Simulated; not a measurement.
# C4H13BSi: a spread of methods and bases

How do the results and run time of C4H13BSi respond when the settings are drawn wide?

Computed with an electronic-structure code, Gaussian basis. Level: the settings change from run to run.

1 further run of the same task is left out (it didn't finish). Runs told in other sessions of the task aren't counted.

## (1) The molecule

The geometry comes from an earlier relaxation with PBE0-D4 in a triple-zeta def2 set; it is a stationary point, not always the lowest conformer.

SMILES `BC[Si](C)(C)C`, 19 atoms, charge 0, spin multiplicity 1.

Atoms are counted from 1 here; the program's logs count them from 0.

Bond lengths: B1–C2 1.525 Å, B1–H7 1.200 Å, B1–H8 1.200 Å, C2–Si3 1.911 Å, C2–H9 1.095 Å, C2–H10 1.095 Å, Si3–C4 1.872 Å, Si3–C5 1.872 Å, Si3–C6 1.873 Å, C4–H11 1.093 Å, C4–H12 1.094 Å, C4–H13 1.093 Å, C5–H14 1.093 Å, C5–H15 1.093 Å, C5–H16 1.094 Å, C6–H17 1.093 Å, C6–H18 1.094 Å, C6–H19 1.093 Å. Angles: C2–B1–H7 120.9°, C2–B1–H8 121.0°, H7–B1–H8 118.0°, B1–C2–Si3 107.7°, B1–C2–H9 115.0°, B1–C2–H10 115.0°, Si3–C2–H9 103.7°, Si3–C2–H10 103.7°, H9–C2–H10 110.4°, C2–Si3–C4 109.9°, C2–Si3–C5 109.9°, C2–Si3–C6 107.3°, C4–Si3–C5 110.1°, C4–Si3–C6 109.7°, C5–Si3–C6 109.7°, Si3–C4–H11 111.5°, Si3–C4–H12 110.7°, Si3–C4–H13 111.1° and more.

## (2) wB97/x2c-TZVPPall

in.yaml

```yaml
crystal:
  periodic: [false, false, false]
  atoms:
    - {symbol: B, position_ang: [1.397487, 0.584731, -1.906513]}
    - {symbol: C, position_ang: [1.264414, 0.967733, -0.436372]}
    - {symbol: Si, position_ang: [-0.174562, -0.051149, 0.300158]}
    - {symbol: C, position_ang: [0.206011, -1.879659, 0.168523]}
    - {symbol: C, position_ang: [-1.765266, 0.343369, -0.605173]}
    - {symbol: C, position_ang: [-0.336180, 0.433008, 2.102541]}
    - {symbol: H, position_ang: [0.764532, 1.154022, -2.752090]}
    - {symbol: H, position_ang: [2.078485, -0.344012, -2.243404]}
    - {symbol: H, position_ang: [0.967976, 2.005589, -0.253218]}
    - {symbol: H, position_ang: [2.120034, 0.699307, 0.191688]}
    - {symbol: H, position_ang: [0.271661, -2.200494, -0.874151]}
    - {symbol: H, position_ang: [-0.573283, -2.473355, 0.654372]}
    - {symbol: H, position_ang: [1.157786, -2.120048, 0.649728]}
    - {symbol: H, position_ang: [-1.974610, 1.416223, -0.585921]}
    - {symbol: H, position_ang: [-1.716995, 0.034147, -1.652315]}
    - {symbol: H, position_ang: [-2.612001, -0.170596, -0.141799]}
    - {symbol: H, position_ang: [0.583683, 0.220354, 2.653264]}
    - {symbol: H, position_ang: [-1.148742, -0.122804, 2.579125]}
    - {symbol: H, position_ang: [-0.552328, 1.499235, 2.207956]}
basis:
  gaussian: {orbitals: x2c-TZVPPall}
hamiltonian: {xc: {name: wB97}}
output: {forces: true}
```

Started as:

```
dft run in.yaml --threads 4 --pin off --events-out ev --progress --plain --max-ram 11315MiB
```

Log, cut to the lines that bear on the results:

```text
Functional definition: wB97
  name "wB97"
  cite "Chai & Head-Gordon, J. Chem. Phys. 128, 084106 (2008) doi:10.1063/1.2834918"
  cite "Becke, J. Chem. Phys. 107, 8554 (1997) doi:10.1063/1.475007"
[...]
  # The coefficients of nought are those of the uniform gas.
[...]
      + integral(e_c_pw_opposite_spin*poly(b97_u_opposite, 1, cos1, cos2, cos3, cos4))
1959 factors; their error is unknown
678 factors; integrals over basis functions are off by at most 2.4e-5 eV
[...]
mean field -12934.56731661 eV, -475.3365815209 hartree, gradient 5.2e-5 eV, S^2 0.000000; 0 other end points of the search recorded, 0 dependent functions left out
[...]
reference -12934.56730227 eV, -475.3365809939 hartree; 28, 28 occupied and 351, 351 virtual orbitals, 1959 factors
Total energy: -12934.56730227 eV, -475.3365809939 hartree
Relativity: scalar
Atom 0 at     1.397487     0.584731    -1.906513 Å, force     0.043926    -0.034615    -0.218007 eV/Å
Atom 1 at     1.264414     0.967733    -0.436372 Å, force    -0.155651    -0.022823     0.332714 eV/Å
Atom 2 at    -0.174562    -0.051149     0.300158 Å, force     0.089653     0.078667     0.001542 eV/Å
Atom 3 at     0.206011    -1.879659     0.168523 Å, force    -0.007423     0.011864     0.008805 eV/Å
Atom 4 at    -1.765266     0.343369    -0.605173 Å, force     0.005863    -0.004172     0.014164 eV/Å
Atom 5 at    -0.336180     0.433008     2.102541 Å, force    -0.016053    -0.022294    -0.023528 eV/Å
Atom 6 at     0.764532     1.154022    -2.752090 Å, force    -0.017713     0.007768    -0.022977 eV/Å
Atom 7 at     2.078485    -0.344012    -2.243404 Å, force     0.012242    -0.024264    -0.010505 eV/Å
Atom 8 at     0.967976     2.005589    -0.253218 Å, force     0.044324    -0.016442    -0.019888 eV/Å
Atom 9 at     2.120034     0.699307     0.191688 Å, force    -0.001688     0.033378    -0.037172 eV/Å
Atom 10 at     0.271661    -2.200494    -0.874151 Å, force     0.000999    -0.008294    -0.000973 eV/Å
Atom 11 at    -0.573283    -2.473355     0.654372 Å, force     0.013518    -0.003757    -0.010954 eV/Å
Atom 12 at     1.157786    -2.120048     0.649728 Å, force    -0.009732    -0.001397    -0.006292 eV/Å
Atom 13 at    -1.974610     1.416223    -0.585921 Å, force    -0.000725    -0.011159    -0.002330 eV/Å
Atom 14 at    -1.716995     0.034147    -1.652315 Å, force    -0.006803     0.001166    -0.004357 eV/Å
Atom 15 at    -2.612001    -0.170596    -0.141799 Å, force     0.002281     0.008505    -0.015878 eV/Å
Atom 16 at     0.583683     0.220354     2.653264 Å, force    -0.011695     0.004122     0.000461 eV/Å
Atom 17 at    -1.148742    -0.122804     2.579125 Å, force     0.012951     0.014772     0.009647 eV/Å
Atom 18 at    -0.552328     1.499235     2.207956 Å, force     0.001726    -0.011024     0.005529 eV/Å
Dipole moment:    -0.101930    -0.006737     0.244516 e Å
```

Wall time 8 s (4 threads of Intel Xeon 6975P-C, shared host); peak memory 1.2 GiB.

Largest force 0.368 eV/Å, dipole 1.27 D.

## (3) B3LYP/cc-pVTZ-DK

Set apart from the defaults: finite nuclei, D3(BJ) dispersion.

in.yaml: that of step 2 with these lines changed.

```diff
@@ -23,4 +23,3 @@
 basis:
-  gaussian: {orbitals: x2c-TZVPPall}
-hamiltonian: {xc: {name: wB97}}
-output: {forces: true}
+  gaussian: {orbitals: cc-pVTZ-DK, nuclear_model: gaussian}
+hamiltonian: {xc: {name: B3LYP}, dispersion: d3bj}
```

Same command.

Log, cut to the lines that bear on the results:

```text
Functional definition: B3LYP
  name "B3LYP"
  cite "Stephens, Devlin, Chabalowski & Frisch, J. Phys. Chem. 98, 11623 (1994) doi:10.1021/j100096a001"
  cite "Becke, Phys. Rev. A 38, 3098 (1988) doi:10.1103/PhysRevA.38.3098"
  cite "Lee, Yang & Parr, Phys. Rev. B 37, 785 (1988) doi:10.1103/PhysRevB.37.785"
  cite "Vosko, Wilk & Nusair, Can. J. Phys. 58, 1200 (1980) doi:10.1139/p80-159"
[...]
1938 factors; their error is unknown
[...]
mean field -12936.58146024 eV, -475.4105999338 hartree, gradient 5.3e-5 eV, S^2 0.000000; 0 other end points of the search recorded, 0 dependent functions left out
reference -12936.58180195 eV, -475.4106124917 hartree; 28, 28 occupied and 338, 338 virtual orbitals, 1938 factors
Total energy: -12937.37520292 eV, -475.4397694393 hartree
Relativity: scalar
```

It took 3.3 s on 4 threads of Intel Xeon 6975P-C, shared host; peak memory 1 GiB.

## (4) PBE-QIDH/aug-cc-pVTZ

This run has unrestricted orbitals, atoms shaken by 0.15 Å.

in.yaml

```yaml
crystal:
  periodic: [false, false, false]
  atoms:
    - {symbol: B, position_ang: [1.266791, 0.691974, -1.714228]}
    - {symbol: C, position_ang: [1.264965, 1.056075, -0.288969]}
    - {symbol: Si, position_ang: [-0.076377, -0.184810, 0.467498]}
    - {symbol: C, position_ang: [0.156095, -2.039566, 0.292208]}
    - {symbol: C, position_ang: [-1.810817, 0.402423, -0.737322]}
    - {symbol: C, position_ang: [-0.331128, 0.415933, 2.001160]}
    - {symbol: H, position_ang: [0.966948, 1.186575, -2.688742]}
    - {symbol: H, position_ang: [2.243069, -0.645961, -2.491941]}
    - {symbol: H, position_ang: [1.127810, 2.528464, -0.100389]}
    - {symbol: H, position_ang: [2.073956, 0.634830, 0.311823]}
    - {symbol: H, position_ang: [0.188176, -2.334221, -0.872369]}
    - {symbol: H, position_ang: [-0.486358, -2.477482, 0.738656]}
    - {symbol: H, position_ang: [1.083097, -1.974082, 0.668046]}
    - {symbol: H, position_ang: [-2.038569, 1.461810, -0.513503]}
    - {symbol: H, position_ang: [-1.608287, 0.213033, -1.714025]}
    - {symbol: H, position_ang: [-2.775252, 0.082866, -0.053775]}
    - {symbol: H, position_ang: [0.656771, 0.419180, 2.664985]}
    - {symbol: H, position_ang: [-1.123434, 0.060708, 2.572249]}
    - {symbol: H, position_ang: [-0.506968, 1.648310, 2.287603]}
basis:
  gaussian: {orbitals: aug-cc-pVTZ}
magnetization: {spin_polarized: true, initial_magnetization: 0}
hamiltonian: {xc: {name: PBE-QIDH}}
output: {forces: true}
```

Same command.

Log, cut to the lines that bear on the results:

```text
Functional definition: PBE-QIDH
  name "PBE-QIDH"
  cite "Brémond, Sancho-García, Pérez-Jiménez & Adamo, J. Chem. Phys. 141, 031101 (2014) doi:10.1063/1.4890314"
  cite "Perdew, Burke & Ernzerhof, Phys. Rev. Lett. 77, 3865 (1996) doi:10.1103/PhysRevLett.77.3865"
[...]
3225 factors; integrals over basis functions are off by at most 1.0e-3 eV
[...]
mean field -12886.15039303 eV, -473.5572923973 hartree, gradient 6.1e-6 eV, S^2 0.000000; 2 other end points of the search recorded, 0 dependent functions left out
10 core orbitals not correlated: weight in the atoms' cores, before any rotation towards them, 1.000 or more for the frozen orbitals, at most 0.000 for the correlated occupied ones
reference -12886.15041988 eV, -473.5572933840 hartree; 18, 18 occupied and 551, 551 virtual orbitals, 3225 factors
second order -30.29347886 eV of doubles, -0.00000000 eV of singles
[...]
Atom 9 at     2.073956     0.634830     0.311823 Å, force     0.494087     0.638239    -0.203015 eV/Å
Atom 10 at     0.188176    -2.334221    -0.872369 Å, force     0.039385     0.766336     2.964750 eV/Å
Atom 11 at    -0.486358    -2.477482     0.738656 Å, force    -7.869355    -5.851297     5.960471 eV/Å
Atom 12 at     1.083097    -1.974082     0.668046 Å, force     3.656865    -1.431123     1.517224 eV/Å
Atom 13 at    -2.038569     1.461810    -0.513503 Å, force     1.083267    -0.044516    -0.692970 eV/Å
Atom 14 at    -1.608287     0.213033    -1.714025 Å, force    -0.473296    -0.953748    -2.791001 eV/Å
Atom 15 at    -2.775252     0.082866    -0.053775 Å, force     2.149779    -0.563470    -2.676206 eV/Å
Atom 16 at     0.656771     0.419180     2.664985 Å, force    -1.950442    -0.794066    -1.191832 eV/Å
Atom 17 at    -1.123434     0.060708     2.572249 Å, force    -1.189402    -1.336934     1.085549 eV/Å
Atom 18 at    -0.506968     1.648310     2.287603 Å, force     0.364855    -3.284284    -1.970158 eV/Å
Dipole moment:    -0.113724     0.090126     0.745866 e Å
```

Run time: 2.6 min. Hardware: 4 threads of Intel Xeon 6975P-C, shared host; peak memory 6.2 GiB.

Largest force 13.073 eV/Å, dipole 3.65 D, ⟨S²⟩ 0.000.

## (5) wB97X-V/aug-cc-pVTZ

Options: a point charge of -1.00 e beside it, relativity set to scalar, the search for lower states set to light.

in.yaml

```yaml
crystal:
  periodic: [false, false, false]
  atoms:
    - {symbol: B, position_ang: [1.397487, 0.584731, -1.906513]}
    - {symbol: C, position_ang: [1.264414, 0.967733, -0.436372]}
    - {symbol: Si, position_ang: [-0.174562, -0.051149, 0.300158]}
    - {symbol: C, position_ang: [0.206011, -1.879659, 0.168523]}
    - {symbol: C, position_ang: [-1.765266, 0.343369, -0.605173]}
    - {symbol: C, position_ang: [-0.336180, 0.433008, 2.102541]}
    - {symbol: H, position_ang: [0.764532, 1.154022, -2.752090]}
    - {symbol: H, position_ang: [2.078485, -0.344012, -2.243404]}
    - {symbol: H, position_ang: [0.967976, 2.005589, -0.253218]}
    - {symbol: H, position_ang: [2.120034, 0.699307, 0.191688]}
    - {symbol: H, position_ang: [0.271661, -2.200494, -0.874151]}
    - {symbol: H, position_ang: [-0.573283, -2.473355, 0.654372]}
    - {symbol: H, position_ang: [1.157786, -2.120048, 0.649728]}
    - {symbol: H, position_ang: [-1.974610, 1.416223, -0.585921]}
    - {symbol: H, position_ang: [-1.716995, 0.034147, -1.652315]}
    - {symbol: H, position_ang: [-2.612001, -0.170596, -0.141799]}
    - {symbol: H, position_ang: [0.583683, 0.220354, 2.653264]}
    - {symbol: H, position_ang: [-1.148742, -0.122804, 2.579125]}
    - {symbol: H, position_ang: [-0.552328, 1.499235, 2.207956]}
basis:
  gaussian: {orbitals: aug-cc-pVTZ, point_charges: [{charge: -1.00, position_ang: [5.110, 0.639, -0.574]}]}
hamiltonian: {xc: {name: wB97X-V}, pseudopotentials: {relativity: scalar}}
scf: {lower_state_search: light}
output: {forces: true}
```

Launched as before.

Log, cut to the lines that bear on the results:

```text
Functional definition: wB97X-V
  name "wB97X-V"
  cite "Mardirossian & Head-Gordon, Phys. Chem. Chem. Phys. 16, 9904 (2014) doi:10.1039/C3CP54374A"
  cite "Becke, J. Chem. Phys. 107, 8554 (1997) doi:10.1063/1.475007"
  cite "Vydrov & Van Voorhis, J. Chem. Phys. 133, 244103 (2010) doi:10.1063/1.3521275"
[...]
      + integral(e_c_pw_opposite_spin*poly(b97_u_opposite, cos0, cos1)) + vv10(b, c)
2201 factors; their error is unknown
944 factors; integrals over basis functions are off by at most 1.9e-5 eV
[...]
mean field -12931.34026344 eV, -475.2179895040 hartree, gradient 4.3e-5 eV, S^2 0.000000; 0 other end points of the search recorded, 0 dependent functions left out
[...]
reference -12931.34025935 eV, -475.2179893538 hartree; 28, 28 occupied and 551, 551 virtual orbitals, 2201 factors
Total energy: -12931.34025935 eV, -475.2179893538 hartree
Relativity: scalar
[...]
Atom 9 at     2.120034     0.699307     0.191688 Å, force     0.227782     0.042848    -0.204467 eV/Å
Atom 10 at     0.271661    -2.200494    -0.874151 Å, force     0.022818     0.022416    -0.020236 eV/Å
Atom 11 at    -0.573283    -2.473355     0.654372 Å, force    -0.052897    -0.068604     0.024523 eV/Å
Atom 12 at     1.157786    -2.120048     0.649728 Å, force     0.026399     0.061367    -0.030604 eV/Å
Atom 13 at    -1.974610     1.416223    -0.585921 Å, force     0.020626     0.031011     0.003067 eV/Å
Atom 14 at    -1.716995     0.034147    -1.652315 Å, force     0.033114    -0.007456    -0.018162 eV/Å
Atom 15 at    -2.612001    -0.170596    -0.141799 Å, force    -0.085294    -0.016252     0.000334 eV/Å
Atom 16 at     0.583683     0.220354     2.653264 Å, force     0.030160     0.003317    -0.046711 eV/Å
Atom 17 at    -1.148742    -0.122804     2.579125 Å, force    -0.050843    -0.013806     0.069621 eV/Å
Atom 18 at    -0.552328     1.499235     2.207956 Å, force     0.008297     0.030097    -0.012959 eV/Å
Dipole moment:     0.355745     0.039597     0.206962 e Å
```

It took 28 s on 4 threads of Intel Xeon 6975P-C, shared host; peak memory 3.8 GiB.

Largest force 0.907 eV/Å, dipole 1.99 D.

## (6) B2GP-PLYP/def2-mTZVP

Options: atoms shaken by 0.08 Å, finite nuclei, relativity set to scalar, high accuracy, the search for lower states set to light.

in.yaml

```yaml
crystal:
  periodic: [false, false, false]
  atoms:
    - {symbol: B, position_ang: [1.420527, 0.544772, -1.695524]}
    - {symbol: C, position_ang: [1.267429, 1.032913, -0.401732]}
    - {symbol: Si, position_ang: [-0.228984, -0.009580, 0.348805]}
    - {symbol: C, position_ang: [0.143134, -1.751784, 0.051641]}
    - {symbol: C, position_ang: [-1.908979, 0.266347, -0.551531]}
    - {symbol: C, position_ang: [-0.277937, 0.436621, 2.069621]}
    - {symbol: H, position_ang: [0.669942, 1.245085, -2.791028]}
    - {symbol: H, position_ang: [2.075963, -0.312786, -2.303304]}
    - {symbol: H, position_ang: [0.903156, 2.022398, -0.245313]}
    - {symbol: H, position_ang: [2.067126, 0.799268, 0.265330]}
    - {symbol: H, position_ang: [0.234903, -2.161890, -0.995589]}
    - {symbol: H, position_ang: [-0.595210, -2.632064, 0.764624]}
    - {symbol: H, position_ang: [1.321121, -2.128772, 0.639228]}
    - {symbol: H, position_ang: [-1.773042, 1.352622, -0.549615]}
    - {symbol: H, position_ang: [-1.766049, -0.059581, -1.768514]}
    - {symbol: H, position_ang: [-2.595232, -0.126650, -0.124149]}
    - {symbol: H, position_ang: [0.548873, 0.336146, 2.745568]}
    - {symbol: H, position_ang: [-1.099639, -0.114594, 2.388568]}
    - {symbol: H, position_ang: [-0.529623, 1.437977, 2.200274]}
basis:
  gaussian: {orbitals: def2-mTZVP, nuclear_model: gaussian}
hamiltonian: {xc: {name: B2GP-PLYP}, pseudopotentials: {relativity: scalar}}
accuracy: high
scf: {lower_state_search: light}
output: {forces: true}
```

Same command.

Log, cut to the lines that bear on the results:

```text
Functional definition: B2GP-PLYP
  name "B2GP-PLYP"
  cite "Karton, Tarnopolsky, Lamère, Schatz & Martin, J. Phys. Chem. A 112, 12868 (2008) doi:10.1021/jp801805p"
  cite "Becke, Phys. Rev. A 38, 3098 (1988) doi:10.1103/PhysRevA.38.3098"
  cite "Lee, Yang & Parr, Phys. Rev. B 37, 785 (1988) doi:10.1103/PhysRevB.37.785"
[...]
3459 factors; integrals over basis functions are off by at most 8.2e-9 eV
[...]
mean field -12906.55783908 eV, -474.3072522071 hartree, gradient 3.3e-8 eV, S^2 0.000000; 0 other end points of the search recorded, 0 dependent functions left out
10 core orbitals not correlated: weight in the atoms' cores, before any rotation towards them, 1.000 or more for the frozen orbitals, at most 0.000 for the correlated occupied ones
reference -12906.55786632 eV, -474.3072532080 hartree; 18, 18 occupied and 128, 128 virtual orbitals, 3459 factors
[...]
Atom 9 at     2.067126     0.799268     0.265330 Å, force     0.468115    -0.134422     0.795954 eV/Å
Atom 10 at     0.234903    -2.161890    -0.995589 Å, force    -0.325369     0.606782     1.243612 eV/Å
Atom 11 at    -0.595210    -2.632064     0.764624 Å, force     1.901971     2.896464    -2.419949 eV/Å
Atom 12 at     1.321121    -2.128772     0.639228 Å, force    -3.380107     1.355975    -1.926595 eV/Å
Atom 13 at    -1.773042     1.352622    -0.549615 Å, force    -1.556304     0.108420    -0.211581 eV/Å
Atom 14 at    -1.766049    -0.059581    -1.768514 Å, force    -0.594711     0.766643     3.704215 eV/Å
Atom 15 at    -2.595232    -0.126650    -0.124149 Å, force    -8.991871    -4.427962     5.069417 eV/Å
Atom 16 at     0.548873     0.336146     2.745568 Å, force     0.576827    -0.746773    -0.061415 eV/Å
Atom 17 at    -1.099639    -0.114594     2.388568 Å, force    -1.455000    -1.046573     1.352999 eV/Å
Atom 18 at    -0.529623     1.437977     2.200274 Å, force    -0.750481     1.925333    -0.017050 eV/Å
Dipole moment:    -0.157848    -0.023666     0.618409 e Å
```

Run time: 16 s. Hardware: 4 threads of Intel Xeon 6975P-C, shared host; peak memory 0.93 GiB.

Largest force 14.913 eV/Å, dipole 3.07 D.

## (7) PBE-QIDH/def2-TZVPD

This run has charge +1, multiplicity 2, atoms shaken by 0.15 Å, finite nuclei, relativity set to scalar, the search for lower states set to full.

in.yaml

```yaml
crystal:
  periodic: [false, false, false]
  atoms:
    - {symbol: B, position_ang: [1.179666, 0.611394, -1.751983]}
    - {symbol: C, position_ang: [1.213073, 1.180529, -0.648310]}
    - {symbol: Si, position_ang: [-0.160174, 0.011312, 0.250561]}
    - {symbol: C, position_ang: [0.106880, -1.787202, 0.169443]}
    - {symbol: C, position_ang: [-1.878806, 0.502579, -0.432951]}
    - {symbol: C, position_ang: [-0.257075, 0.447347, 2.018168]}
    - {symbol: H, position_ang: [0.661219, 1.132500, -2.582712]}
    - {symbol: H, position_ang: [2.012557, -0.513482, -2.271747]}
    - {symbol: H, position_ang: [0.910868, 1.862000, -0.219984]}
    - {symbol: H, position_ang: [2.131788, 0.905844, -0.014624]}
    - {symbol: H, position_ang: [-0.003835, -1.818926, -0.788504]}
    - {symbol: H, position_ang: [-0.445609, -2.008234, 0.557512]}
    - {symbol: H, position_ang: [1.252098, -2.130263, 0.871114]}
    - {symbol: H, position_ang: [-1.957728, 1.252719, -0.583527]}
    - {symbol: H, position_ang: [-1.834320, 0.172430, -1.702561]}
    - {symbol: H, position_ang: [-2.739877, -0.154672, -0.065707]}
    - {symbol: H, position_ang: [0.323654, 0.093458, 2.562745]}
    - {symbol: H, position_ang: [-1.098151, -0.045737, 2.480833]}
    - {symbol: H, position_ang: [-0.537686, 1.455129, 2.137727]}
basis:
  gaussian: {orbitals: def2-TZVPD, nuclear_model: gaussian}
total_charge: 1
magnetization: {spin_polarized: true, initial_magnetization: 1}
hamiltonian: {xc: {name: PBE-QIDH}, pseudopotentials: {relativity: scalar}}
scf: {lower_state_search: full}
```

Launched as before.

Log, cut to the lines that bear on the results:

```text
Functional definition: PBE-QIDH
  name "PBE-QIDH"
  cite "Brémond, Sancho-García, Pérez-Jiménez & Adamo, J. Chem. Phys. 141, 031101 (2014) doi:10.1063/1.4890314"
  cite "Perdew, Burke & Ernzerhof, Phys. Rev. Lett. 77, 3865 (1996) doi:10.1103/PhysRevLett.77.3865"
[...]
2385 factors; integrals over basis functions are off by at most 1.1e-3 eV
[...]
mean field -12883.91158746 eV, -473.4750178102 hartree, gradient 5.5e-6 eV, S^2 0.776869; 8 other end points of the search recorded, 0 dependent functions left out
10 core orbitals not correlated: weight in the atoms' cores, before any rotation towards them, 1.000 or more for the frozen orbitals, at most 0.000 for the correlated occupied ones
reference -12883.91160464 eV, -473.4750184416 hartree; 18, 17 occupied and 317, 318 virtual orbitals, 2385 factors
second order -27.79185876 eV of doubles, -0.00000000 eV of singles
Total energy: -12893.17555756 eV, -473.8154624321 hartree
Relativity: scalar
```

Wall time 67 s (4 threads of Intel Xeon 6975P-C, shared host); peak memory 2.2 GiB.

⟨S²⟩ 0.777.

(Part 1 of 2 ends here.)
